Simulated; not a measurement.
The system is Co3Ir.

```xyz
4
Lattice="2.6088 0.0000 0.0000 -1.3044 2.2593 0.0000 0.0000 0.0000 8.1268" Properties=species:S:1:pos:R:3 pbc="T T T"
Ir    0.0000    0.0000    4.0634
Co    1.3044    0.7531    1.9373
Co    1.3044    0.7531    6.1896
Co    0.0000    0.0000    0.0000
```

The cell comes from a database or a generator and needn't be the stable form of this composition.

* Program: an electronic-structure code
* Task: single point
* Functional: PBEsol
* Potentials or basis: all-electron LAPW, scalar-relativistic
* Cutoff: 319 eV (chosen from the basis error)
* Basis error allowed: 0.001 eV/atom
* k mesh: 12 × 12 × 4
* Occupations: fermi-dirac, width 0.05 eV
* Spin: collinear spin, ferromagnetic start
* Starting moments: [0.6, 2.0, 2.0, 2.0] μB

On this cell: pressure -7.4 GPa; largest force 0.041 eV/Å; net moment 5.18 μB per cell; site moments Ir +0.20; Co +1.70, +1.75 μB; band gap on the k mesh none (metal or under the smearing width).

The same run follows on a disturbed copy (atoms moved at random, drawn with an rms of 0.05 Å):

```
Ir Co
1.0
     2.60879    0.00000    0.00000
    -1.30439    2.25928    0.00000
     0.00000    0.00000    8.12681
Ir Co
1 3
Direct
  0.00160 0.99599 0.49960
  0.67412 0.34002 0.23553
  0.66479 0.33399 0.76369
  0.99538 0.99338 0.00258
```

What changes?

The energy (extrapolated to zero smearing) moves by +2.7 meV/atom; pressure -7.5 GPa; largest force 0.422 eV/Å; net moment 5.20 μB per cell; site moments Ir +0.21; Co +1.71, +1.73, +1.74 μB; band gap on the k mesh none (metal or under the smearing width).

Forces on the atoms (eV/Å):
```
Ir  -0.025  0.062  0.036
Co  -0.019 -0.083  0.413
Co   0.028 -0.037 -0.179
Co   0.015  0.057 -0.270
```

Stress tensor (GPa, compression positive):
```
-8.39 -0.04  0.02
-0.04 -7.78 -0.02
 0.02 -0.02 -6.22
```

Timing: of two timed runs behind this (PBEsol single point; inputs of 4 atoms), the shorter needed 95 s of wall time and the longer 9.3 min, on 4 threads of Arm Neoverse V1. Launch command: `dft run input.yaml --threads 4 --pin off --max-ram 12288MiB --backend cpu --events-out ev --progress --plain --runs-dir out`. The hosts were shared, so the times are rough. The program was a development build.
